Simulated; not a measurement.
**BP: random displacements**

This session takes BP and sets out to see what random moves of the atoms cost.

Program: an electronic-structure code. Level of theory: DFT r2SCAN, scalar-relativistic, plane waves, PAW. These are calculated values, not measurements.

## 1. The starting structure

The structure is cubic, space group F-43m (No. 216). The conventional cell has a = 4.538 Å, b = 4.538 Å, c = 4.538 Å, α = 90.00°, β = 90.00°, γ = 90.00°. Around B (site symmetry -43m) lie 4 P at 1.97 Å. P (site symmetry -43m) is surrounded by 4 B at 1.97 Å.

Structure file:

```
CELL_PARAMETERS angstrom
4.53800 0.00000 0.00000
0.00000 -4.53800 0.00000
0.00000 0.00000 -4.53800
ATOMIC_POSITIONS crystal
B 0.00000 0.50000 0.50000
B 0.50000 0.00000 0.50000
B 0.50000 0.50000 0.00000
B 0.00000 0.00000 0.00000
P 0.75000 0.75000 0.75000
P 0.25000 0.25000 0.75000
P 0.25000 0.75000 0.25000
P 0.75000 0.25000 0.25000
```

The cell is taken as given, not relaxed at this level.

## 2. The reference cell

Reference values: F = -3666.7492 eV; pressure -0.16 GPa; largest force 0.000 eV/Å; gap on the mesh 1.41 eV. It was computed beforehand with the settings of the runs below.

## 3. Next: random displacements

All atoms are moved at random with no net shift, in some cells together with a random strain.

## 4. rms move = 0.171 Å

Contents of input.yaml:

```yaml
crystal:
  lattice:
    - [4.5185967656, 0.0832047552, -0.0590250302]
    - [-0.0832047552, -4.6363855539, 0.1656538861]
    - [0.0590250302, 0.1656538861, -4.8096902118]
  atoms:
    - { symbol: B, position: [0.0311831148, 0.4988033892, 0.4857680748] }
    - { symbol: B, position: [0.5274835825, 0.0473361002, 0.4860556342] }
    - { symbol: B, position: [0.488029069, 0.532502254, 0.0140161327] }
    - { symbol: B, position: [-0.0019844237, -0.0148898444, -0.0080681073] }
    - { symbol: P, position: [0.7274170341, 0.7140807241, 0.7815008772] }
    - { symbol: P, position: [0.2193950021, 0.2407437192, 0.7467024926] }
    - { symbol: P, position: [0.273733803, 0.7471441322, 0.2336450662] }
    - { symbol: P, position: [0.7347428183, 0.2342795255, 0.2603798295] }
basis:
  ecutwfc: 500
kpoints:
  mp_grid: { grid: [6, 6, 6] }
hamiltonian:
  xc: r2scan
scf:
  occupations: { method: gaussian, width: 0.05 }
output:
  forces: true
  stress: true
  eigenvalues: true
```

Run with:

```sh
$ dft run input.yaml --threads 2 --pin off --max-ram 5120MiB --backend cpu --events-out ev --progress --plain --runs-dir out
```

## 5. Point rms move = 0.306 Å

Contents of input.yaml:

```yaml
crystal:
  lattice:
    - [4.5729561316, 0.0176608512, -0.0135145442]
    - [-0.0176608512, -4.5350308973, 0.021880723]
    - [0.0135145442, 0.021880723, -4.4456688466]
  atoms:
    - { symbol: B, position: [0.0289152706, 0.5047379148, 0.4653065537] }
    - { symbol: B, position: [0.5164682223, -0.0446400911, 0.4520914749] }
    - { symbol: B, position: [0.4853791382, 0.5708409205, 0.0040189256] }
    - { symbol: B, position: [-0.085342053, 0.0163525841, -0.0300000845] }
    - { symbol: P, position: [0.7268805673, 0.7506817889, 0.7667511362] }
    - { symbol: P, position: [0.2882614217, 0.2300756271, 0.7097585608] }
    - { symbol: P, position: [0.2469793742, 0.7159086785, 0.3127767849] }
    - { symbol: P, position: [0.7924580587, 0.2560425772, 0.3192966485] }
basis:
  ecutwfc: 500
kpoints:
  mp_grid: { grid: [6, 6, 6] }
hamiltonian:
  xc: r2scan
scf:
  occupations: { method: gaussian, width: 0.05 }
output:
  forces: true
  stress: true
  eigenvalues: true
```

## 6. At rms move = 0.052 Å

Contents of input.yaml:

```yaml
crystal:
  lattice:
    - [4.4127076318, 0.0101618513, -0.140322116]
    - [-0.0101618513, -4.7016546363, -0.0848216043]
    - [0.140322116, -0.0848216043, -4.6328313442]
  atoms:
    - { symbol: B, position: [-0.0015600569, 0.4976145776, 0.4898636226] }
    - { symbol: B, position: [0.5066715876, -0.0018453288, 0.4981708207] }
    - { symbol: B, position: [0.4963878307, 0.4861968465, 0.0041261147] }
    - { symbol: B, position: [-0.0063936664, 0.0022389583, 0.0069500421] }
    - { symbol: P, position: [0.7552604456, 0.7544476766, 0.7460486916] }
    - { symbol: P, position: [0.2513784576, 0.2514880811, 0.7649522823] }
    - { symbol: P, position: [0.255675432, 0.7510300144, 0.2505085017] }
    - { symbol: P, position: [0.7425799699, 0.2588291743, 0.2393799243] }
basis:
  ecutwfc: 500
kpoints:
  mp_grid: { grid: [6, 6, 6] }
hamiltonian:
  xc: r2scan
scf:
  occupations: { method: gaussian, width: 0.05 }
output:
  forces: true
  stress: true
  eigenvalues: true
```

## 7. rms move = 0.194 Å

Contents of input.yaml:

```yaml
crystal:
  lattice:
    - [4.538, 0.0, 0.0]
    - [0.0, -4.538, 0.0]
    - [0.0, 0.0, -4.538]
  atoms:
    - { symbol: B, position: [-0.012926122, 0.5443897145, 0.5258204162] }
    - { symbol: B, position: [0.5030937569, 0.0219310087, 0.524484142] }
    - { symbol: B, position: [0.4504294915, 0.4972662229, -0.0060915739] }
    - { symbol: B, position: [0.0218520076, 0.0216664088, -0.0069140197] }
    - { symbol: P, position: [0.7497826016, 0.6994727079, 0.7666935384] }
    - { symbol: P, position: [0.2867468227, 0.247268599, 0.7379797465] }
    - { symbol: P, position: [0.2497313574, 0.7253177207, 0.2030897528] }
    - { symbol: P, position: [0.7512900844, 0.2426876175, 0.2549379977] }
basis:
  ecutwfc: 500
kpoints:
  mp_grid: { grid: [6, 6, 6] }
hamiltonian:
  xc: r2scan
scf:
  occupations: { method: gaussian, width: 0.05 }
output:
  forces: true
  stress: true
  eigenvalues: true
```

## 8. At rms move = 0.210 Å

Contents of input.yaml:

```yaml
crystal:
  lattice:
    - [4.641948783, -0.0310232658, -0.0372520672]
    - [0.0310232658, -4.606019669, 0.0363367385]
    - [0.0372520672, 0.0363367385, -4.4907114394]
  atoms:
    - { symbol: B, position: [0.0345398385, 0.5000950048, 0.545544176] }
    - { symbol: B, position: [0.5292399032, -0.0171577249, 0.501183502] }
    - { symbol: B, position: [0.5167847067, 0.5263789324, -0.0135098278] }
    - { symbol: B, position: [-0.0112525111, -0.0158695364, -0.0247186313] }
    - { symbol: P, position: [0.7132741873, 0.7580428878, 0.7494367823] }
    - { symbol: P, position: [0.2685259945, 0.2682372192, 0.7094032046] }
    - { symbol: P, position: [0.2702996147, 0.742080396, 0.2485599688] }
    - { symbol: P, position: [0.6785882664, 0.238192821, 0.2841008255] }
basis:
  ecutwfc: 500
kpoints:
  mp_grid: { grid: [6, 6, 6] }
hamiltonian:
  xc: r2scan
scf:
  occupations: { method: gaussian, width: 0.05 }
output:
  forces: true
  stress: true
  eigenvalues: true
```

(Steps that only read results are left out.)

Q: Predict the outcome of this session.

As calculated:

| quantity | value |
| --- | --- |
| costliest cell | 1110.1 meV/atom at an rms move of 0.306 Å |

**Reading.** The cost runs from 94.2 to 1110.1 meV/atom. Energy over the square of the rms move lies between 11.9 and 35.0 eV/Å² per atom; a harmonic solid under isotropic random moves would keep it roughly constant, while strain and close contacts change it. The gap on the mesh, 1.41 eV at the start, reads zero at rms move = 0.171.

Run times: 6 of the runs behind this (r2SCAN single point; inputs of 8 atoms) needed 12 to 55 s of wall time each (median 46 s), on 2 threads of Intel Xeon at 2.5 GHz (Skylake/Cascade Lake). The hosts were shared with other jobs. The program was a development build.
